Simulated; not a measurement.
A calculation with the program of CuTe (ASE script, structure from a CIF):

File run.py:

```python
import json

import ase.io
import numpy as np

import dft as az

atoms = ase.io.read("CuTe.cif")
atoms.info.pop("occupancy", None)
atoms.set_initial_magnetic_moments([0.0, 0.0, 0.6, -0.6])

calculation = (
    az.Crystal.from_ase(atoms)
    .calculation()
    .kpoints(7, 7, 5)
    .functional("pbe", dispersion="d3bj")
    .pseudopotentials(kind="nc")
    .spin("collinear")
    .occupations(method="tetrahedron")
    .forces()
    .stress()
)
outcome = calculation.run(threads=2, events_out="events.jsonl")

report = outcome.report
for line in open("events.jsonl"):
    event = json.loads(line)
    if event["event"] == "scf_iter":
        d = event["data"]
        print(f"SCF {d['iter']:3d}  HF = {d['harris_foulkes_ev']:.6f} eV  dr2 = {d['dr2_ev']:.2e} eV")
    elif event["event"] in ("relax_step", "md_step"):
        d = event["data"]
        print(f"{event['event']} {d['step']:3d}  E = {d['lagrangian_ev']:.6f} eV")
np.set_printoptions(precision=5, suppress=True, linewidth=110)
print("converged:", report["converged"], "after", report["n_iterations"], "iterations")
print(f"free energy {report['free_energy_ev']:.6f} eV, Fermi level {report['fermi_energy_ev']:.4f} eV")
for key in ("band_edges_ev", "magnetization_mub", "site_moments_mub", "site_moments_nc_mub", "forces_ev_ang",
                "stress_gpa"):
    if report.get(key) is not None:
        print(key, np.array(report[key]), sep="\n")
```

Contents of CuTe.cif:

```cif
data_CuTe
_cell_length_a 3.89676000
_cell_length_b 4.02993000
_cell_length_c 5.28231000
_cell_angle_alpha 90.00000000
_cell_angle_beta 90.00000000
_cell_angle_gamma 90.00000000
_space_group_name_H-M_alt 'Immm'
_space_group_name_Hall '-I 2 2'
_space_group_IT_number 71
loop_
_space_group_symop_operation_xyz
'x,y,z'
'-x,-y,-z'
'-x,-y,z'
'x,y,-z'
'x,-y,-z'
'-x,y,z'
'-x,y,-z'
'x,-y,z'
'x+1/2,y+1/2,z+1/2'
'-x+1/2,-y+1/2,-z+1/2'
'-x+1/2,-y+1/2,z+1/2'
'x+1/2,y+1/2,-z+1/2'
'x+1/2,-y+1/2,-z+1/2'
'-x+1/2,y+1/2,z+1/2'
'-x+1/2,y+1/2,-z+1/2'
'x+1/2,-y+1/2,z+1/2'
loop_
_atom_site_label
_atom_site_type_symbol
_atom_site_symmetry_multiplicity
_atom_site_Wyckoff_symbol
_atom_site_fract_x
_atom_site_fract_y
_atom_site_fract_z
_atom_site_occupancy
Te1 Te 2 d 0.0000000000 0.5000000000 0.0000000000 1
Cu1 Cu 2 b 0.5000000000 0.0000000000 0.0000000000 1
```

Potentials or basis: NC.

Command:

```sh
$ python run.py
```

The cell comes from a database or a generator and needn't be the stable form of this composition.

Problem. Write the same calculation in another form: native input, structure typed inline.

Solution. As run:

File input.yaml:

```yaml
crystal:
  lattice:
    - [3.89676, 0.0, 0.0]
    - [0.0, 4.02993, 0.0]
    - [0.0, 0.0, 5.28231]
  atoms:
    - { symbol: Te, position: [0.0, 0.5, 0.0] }
    - { symbol: Te, position: [0.5, 0.0, 0.5] }
    - { symbol: Cu, position: [0.5, 0.0, 0.0], spin: 0.6 }
    - { symbol: Cu, position: [0.0, 0.5, 0.5], spin: -0.6 }
hamiltonian:
  xc: pbe
  pseudopotentials: { kind: nc }
  dispersion: d3bj
magnetization:
  spin_polarized: true
kpoints:
  mp_grid: { grid: [7, 7, 5] }
scf:
  occupations: { method: tetrahedron }
output:
  forces: true
  stress: true
```

Potentials or basis: NC.

The run is started by

```console
$ dft run input.yaml --threads 2 --pin off --max-ram 5120MiB --backend cpu --events-out ev --progress --plain --runs-dir out
```

Both were run:

|  | ASE script, structure from a CIF | native input, structure typed inline |
| --- | --- | --- |
| Pressure | -3.3 GPa | -3.3 GPa |
| Band gap on the k mesh | none (metal or under the smearing width) | none (metal or under the smearing width) |
| Net moment | 0.00 μB per cell | 0.00 μB per cell |
| Absolute moment | 0.00 μB per cell | 0.00 μB per cell |

Keys that steer only the numerical path or the files written may differ.

Caveat: pairwise dispersion overbinds metals, which lowers pressure and volume; with tetrahedron occupations forces and stress needn't match the slope of the energy; the starting moments weren't kept.

Of two timed runs behind this (PBE+D3(BJ) single point; inputs of 4 atoms), the shorter needed 50 s of wall time and the longer 52 s, on 2 threads of AMD EPYC 7B13 (Zen 3). The hosts were shared, and the program was a development build.
